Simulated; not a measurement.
**GeNH2 (sextet): correlated methods under varied settings**

What do other methods and options give for GeNH2 (sextet) at this geometry, and how long do they take?

Method: the settings change from run to run; program: unnamed code, Gaussian basis.

21 further runs of the same task are left out: 1 for a known fault of the program, 7 that didn't finish, 13 set aside as unsound or not needed.

**1. What is computed**

The geometry is a PBE0/def2-TZVP stationary point (not a proven minimum) of the parent state, kept for this charge and spin. No spin-orbit coupling is included. The filled d shell of Ge may be among the frozen orbitals whatever the setting's name suggests; the logs give the count.

4 atoms, charge 0, spin multiplicity 6.

Atoms are counted from 1 here; the program's logs count them from 0.

Bond lengths: Ge1–N2 1.945 Å, Ge1–H3 1.555 Å, Ge1–H4 1.555 Å. Angles: N2–Ge1–H3 106.3°, N2–Ge1–H4 106.3°, H3–Ge1–H4 108.1°.

**2. BCCD(T) on ROHF/STO-3G**

Contents of in.yaml:

```yaml
crystal:
  periodic: [false, false, false]
  atoms:
    - {symbol: Ge, position_ang: [-0.034571, 0.000000, 0.295847]}
    - {symbol: N, position_ang: [0.072436, 0.000001, -1.645848]}
    - {symbol: H, position_ang: [0.742421, -1.258240, 0.775123]}
    - {symbol: H, position_ang: [0.742420, 1.258240, 0.775124]}
basis:
  gaussian: {orbitals: STO-3G}
magnetization: {spin_polarized: false, initial_magnetization: 5}
correlation: {method: bccd_t, electrons: outside_noble_gas}
```

On the command line:

```
$ dft run in.yaml --threads 1 --pin off --events-out ev --progress --plain --max-ram 2393MiB
```

Output:

```text
Functional definition: HF
  name "HF"
  cite "Fock, Z. Phys. 61, 126 (1930) doi:10.1007/BF01340294"
  parent pbe
  exchange = exact_x
  correlation = 0
269 factors; integrals over basis functions are off by at most 3.7e-5 eV
mean field evaluation 1: about -57314.9899 eV, gradient 7.3e0 eV
mean field evaluation 2: about -57315.0654 eV, gradient 7.3e0 eV
mean field evaluation 4: about -57316.0203 eV, gradient 1.1e0 eV
mean field evaluation 8: about -57316.0407 eV, gradient 3.2e-3 eV
mean field evaluation 16: about -57316.0407 eV, gradient 4.8e-6 eV
mean field -57316.04069359 eV, -2106.3256452817 hartree, gradient 4.8e-6 eV, S^2 8.750000; 0 other end points of the search recorded, 0 dependent functions left out
15 core orbitals not correlated, not the lowest: weight in the atoms' cores, before any rotation towards them, 0.563 or more for the frozen orbitals, at most 0.397 for the correlated occupied ones
reference -57316.04069359 eV, -2106.3256452817 hartree; 8, 3 occupied and 2, 7 virtual orbitals, 269 factors
second order -0.64997096 eV of doubles, -0.00721288 eV of singles
cycle   1  -0.91193515 eV  change   -2.5e-1 eV  update   4.8e-2
cycle   2  -1.07973001 eV  change   -1.7e-1 eV  update   2.2e-2
cycle   3  -1.08255124 eV  change   -2.8e-3 eV  update   6.3e-3
cycle   4  -1.08922516 eV  change   -6.7e-3 eV  update   2.7e-3
cycle   5  -1.08802702 eV  change    1.2e-3 eV  update   1.3e-3
cycle   6  -1.08936220 eV  change   -1.3e-3 eV  update   6.4e-4
cycle   7  -1.08929880 eV  change    6.3e-5 eV  update   3.3e-4
cycle   8  -1.08918021 eV  change    1.2e-4 eV  update   1.2e-4
cycle   9  -1.08928649 eV  change   -1.1e-4 eV  update   5.3e-5
cycle  10  -1.08925123 eV  change    3.5e-5 eV  update   2.0e-5
cycle  11  -1.08925041 eV  change    8.2e-7 eV  update   7.9e-6
perturbative correction -0.00774137 eV, -0.0002844901 hartree
Total energy: -57317.13768537 eV, -2106.3659589860 hartree
```

Wall time 1.6 s (1 thread of Intel Xeon at 2.50GHz, shared host).

From the report: correlation -1.0970 eV; largest double amplitude 0.06.

**3. CASSCF(7,7)/cc-pVDZ**

Edit in.yaml of step 2 so:

```diff
@@ -8,4 +8,5 @@
 basis:
-  gaussian: {orbitals: STO-3G}
+  gaussian: {orbitals: cc-pVDZ}
 magnetization: {spin_polarized: false, initial_magnetization: 5}
-correlation: {method: bccd_t, electrons: outside_noble_gas}
+correlation: {active_space: {window: {electrons: 7, orbitals: 7}}}
+output: {forces: true}
```

Same command.

Output (excerpt; [...] marks lines left out):

```text
Functional definition: HF
  name "HF"
  cite "Fock, Z. Phys. 61, 126 (1930) doi:10.1007/BF01340294"
  parent pbe
[...]
549 factors; integrals over basis functions are off by at most 9.3e-4 eV
[...]
mean field -57977.84176522 eV, -2130.6463860792 hartree, gradient 1.8e-6 eV, S^2 8.750000; 3 other end points of the search recorded, 0 dependent functions left out
reference -57977.84176522 eV, -2130.6463860792 hartree; 23, 18 occupied and 28, 33 virtual orbitals, 549 factors
state -57978.28474990 eV, -2130.6626654659 hartree
[...]
WARN: the results are in doubt because the forces break the atoms' symmetry
Total energy: -57978.28474990 eV, -2130.6626654659 hartree
Atom 0 at    -0.034571     0.000000     0.295847 Å, force    -0.528245     0.387221     9.794504 eV/Å
Atom 1 at     0.072436     0.000001    -1.645848 Å, force     0.873531    -0.001339    -8.580241 eV/Å
Atom 2 at     0.742421    -1.258240     0.775123 Å, force    -0.053440    -0.283051    -0.534675 eV/Å
Atom 3 at     0.742420     1.258240     0.775124 Å, force    -0.291845    -0.102831    -0.679588 eV/Å
Dipole moment:     0.040654    -0.026754    -0.640471 e Å
In doubt: the forces break the atoms' symmetry
```

Run time: 12 s. Hardware: 1 thread of Intel Xeon at 2.50GHz, shared host.

From the report: 49 determinants; active occupations 1.97, 1.00, 1.00, 1.00, 1.00, 1.00, 0.03. The program marks this result as in doubt; its last lines say why.

**4. HF/6-31G***

Edit in.yaml of step 3 so:

```diff
@@ -8,5 +8,5 @@
 basis:
-  gaussian: {orbitals: cc-pVDZ}
-magnetization: {spin_polarized: false, initial_magnetization: 5}
-correlation: {active_space: {window: {electrons: 7, orbitals: 7}}}
-output: {forces: true}
+  gaussian: {orbitals: "6-31G*"}
+magnetization: {spin_polarized: true, initial_magnetization: 5}
+hamiltonian: {xc: hf}
+output: {orbitals: {seedname: orbitals}}
```

The command is unchanged.

Output:

```text
Functional definition: HF
  name "HF"
  cite "Fock, Z. Phys. 61, 126 (1930) doi:10.1007/BF01340294"
  parent pbe
  exchange = exact_x
  correlation = 0
509 factors; integrals over basis functions are off by at most 6.5e-4 eV
mean field evaluation 1: about -57969.7699 eV, gradient 9.4e0 eV
mean field evaluation 2: about -57969.7716 eV, gradient 9.4e0 eV
mean field evaluation 4: about -57970.7801 eV, gradient 1.5e0 eV
mean field evaluation 8: about -57970.8423 eV, gradient 5.9e-2 eV
mean field -57970.84231739 eV, -2130.3891611158 hartree, gradient 2.1e-5 eV, S^2 8.759055; 0 other end points of the search recorded, 0 dependent functions left out
reference -57970.84231739 eV, -2130.3891611158 hartree; 23, 18 occupied and 31, 36 virtual orbitals, 509 factors
Total energy: -57970.84231739 eV, -2130.3891611158 hartree
```

Run time: 2.3 s. Hardware: 1 thread of Intel Xeon at 2.50GHz, shared host.

From the report: ⟨S²⟩ of the determinant 8.759 (pure sextet: 8.75).

**5. BCCD(T) on UHF/def2-SVP**

Edit in.yaml of step 4 so:

```diff
@@ -8,5 +8,6 @@
 basis:
-  gaussian: {orbitals: "6-31G*"}
+  gaussian: {orbitals: def2-SVP}
 magnetization: {spin_polarized: true, initial_magnetization: 5}
-hamiltonian: {xc: hf}
-output: {orbitals: {seedname: orbitals}}
+correlation: {method: bccd_t, electrons: outside_noble_gas, diis_vectors: 2}
+scf: {omitted_lower_state_checks: [cluster_reference]}
+output: {forces: true}
```

Same command.

Output (excerpt; [...] marks lines left out):

```text
Functional definition: HF
  name "HF"
  cite "Fock, Z. Phys. 61, 126 (1930) doi:10.1007/BF01340294"
  parent pbe
[...]
558 factors; integrals over basis functions are off by at most 1.4e-3 eV
[...]
mean field -57970.19011861 eV, -2130.3651932528 hartree, gradient 2.5e-6 eV, S^2 8.760927; 0 other end points of the search recorded, 0 dependent functions left out
15 core orbitals not correlated: weight in the atoms' cores, before any rotation towards them, 0.995 or more for the frozen orbitals, at most 0.005 for the correlated occupied ones
reference -57970.19011861 eV, -2130.3651932528 hartree; 8, 3 occupied and 33, 38 virtual orbitals, 558 factors
second order -4.13492295 eV of doubles, -0.00000000 eV of singles
cycle   1  -4.84309393 eV  change   -7.1e-1 eV  update   6.4e-2
[...]
cycle  19  -5.10318179 eV  change    1.4e-7 eV  update   7.0e-7
perturbative correction -0.12088467 eV, -0.0044424298 hartree
[...]
Total energy: -57975.41418507 eV, -2130.5571741542 hartree
Atom 0 at    -0.034571     0.000000     0.295847 Å, force    -0.514893    -0.000004     8.872450 eV/Å
Atom 1 at     0.072436     0.000001    -1.645848 Å, force     0.768036     0.000004    -7.882576 eV/Å
Atom 2 at     0.742421    -1.258240     0.775123 Å, force    -0.126571    -0.137148    -0.494937 eV/Å
Atom 3 at     0.742420     1.258240     0.775124 Å, force    -0.126571     0.137148    -0.494937 eV/Å
Dipole moment:     0.058577     0.000000    -0.558482 e Å
Checks for a lower state left out: cluster_reference
```

Wall time 15 s (1 thread of Intel Xeon at 2.50GHz, shared host).

From the report: ⟨S²⟩ of the determinant 8.761 (pure sextet: 8.75); correlation -5.2241 eV; largest double amplitude 0.04.

**6. CCSDT/cc-pVDZ**

Contents of in.yaml:

```yaml
crystal:
  periodic: [false, false, false]
  atoms:
    - {symbol: Ge, position_ang: [-0.034571, 0.000000, 0.295847]}
    - {symbol: N, position_ang: [0.072436, 0.000001, -1.645848]}
    - {symbol: H, position_ang: [0.742421, -1.258240, 0.775123]}
    - {symbol: H, position_ang: [0.742420, 1.258240, 0.775124]}
basis:
  gaussian: {orbitals: cc-pVDZ}
magnetization: {spin_polarized: false, initial_magnetization: 5}
hamiltonian: {xc: {name: r2SCAN}}
correlation: {method: ccsdt, electrons: outside_noble_gas}
```

The command is unchanged.

Output (excerpt; [...] marks lines left out):

```text
Functional definition: r2SCAN
  name "r2SCAN"
  cite "Furness, Kaplan, Ning, Perdew & Sun, J. Phys. Chem. Lett. 11, 8208 (2020) doi:10.1021/acs.jpclett.0c02405"
  cite "Furness, Kaplan, Ning, Perdew & Sun, J. Phys. Chem. Lett. 11, 9248 (2020) doi:10.1021/acs.jpclett.0c03077"
  parent r2scan
[...]
1007 factors; integrals over basis functions are off by at most 1.7e-7 eV
[...]
mean field -58027.99360362 eV, -2132.4894321462 hartree, gradient 1.1e-6 eV, S^2 8.750000; 5 other end points of the search recorded, 0 dependent functions left out
[...]
15 core orbitals not correlated: weight in the atoms' cores, before any rotation towards them, 0.996 or more for the frozen orbitals, at most 0.003 for the correlated occupied ones
reference -57977.13008426 eV, -2130.6202322862 hartree; 8, 3 occupied and 28, 33 virtual orbitals, 1007 factors
second order -4.56395551 eV of doubles, -0.41599118 eV of singles
cycle   1  -5.51209039 eV  change   -5.3e-1 eV  update   7.0e-2
[...]
cycle  18  -5.91402141 eV  change   -3.4e-7 eV  update   1.2e-6
Total energy: -57983.04410567 eV, -2130.8375685645 hartree
```

Wall time 34 s (1 thread of Intel Xeon at 2.50GHz, shared host).

From the report: correlation -5.9140 eV; T1 0.028; largest double amplitude 0.05. The orbitals are Kohn-Sham ones, so correlation energy and T1 don't compare with those on Hartree-Fock orbitals.

**7. The runs in one table**

Where basis and cores are those of an earlier UCCSDT(Q)/cc-pVDZ run (-57983.2822 eV), and the state is the same kind, the miss against it is given. † marks a result that the program doubts.

| level | correlated | functions | energy (eV) | from UCCSDT(Q) (meV) | time |
| --- | --- | --- | --- | --- | --- |
| BCCD(T) on ROHF/STO-3G | outside noble gas | 25 | -57317.1377 |  | 1.6 s |
| CASSCF(7,7)/cc-pVDZ † |  | 51 | -57978.2847 | 4997.5 | 12 s |
| HF/6-31G* |  | 54 | -57970.8423 |  | 2.3 s |
| BCCD(T) on UHF/def2-SVP | outside noble gas | 56 | -57975.4142 |  | 15 s |
| CCSDT/cc-pVDZ (on r2SCAN orbitals) | outside noble gas | 51 | -57983.0441 | 238.1 | 34 s |

**8. What came out**

| quantity | value |
| --- | --- |
| runs | 5 |
| quickest | BCCD(T) on ROHF/STO-3G, 1.6 s |
| slowest | CCSDT/cc-pVDZ (on r2SCAN orbitals), 34 s |

In words: Total energies in different bases, with other cores or another treatment of relativity can't be set against each other. CCSDT/cc-pVDZ (on r2SCAN orbitals) took 21 times as long as BCCD(T) on ROHF/STO-3G; the jobs differ in more than the method. Hartree-Fock, CASSCF and CASCI lack dynamic correlation by design. Cores frozen from Kohn-Sham orbitals shift the total energy.
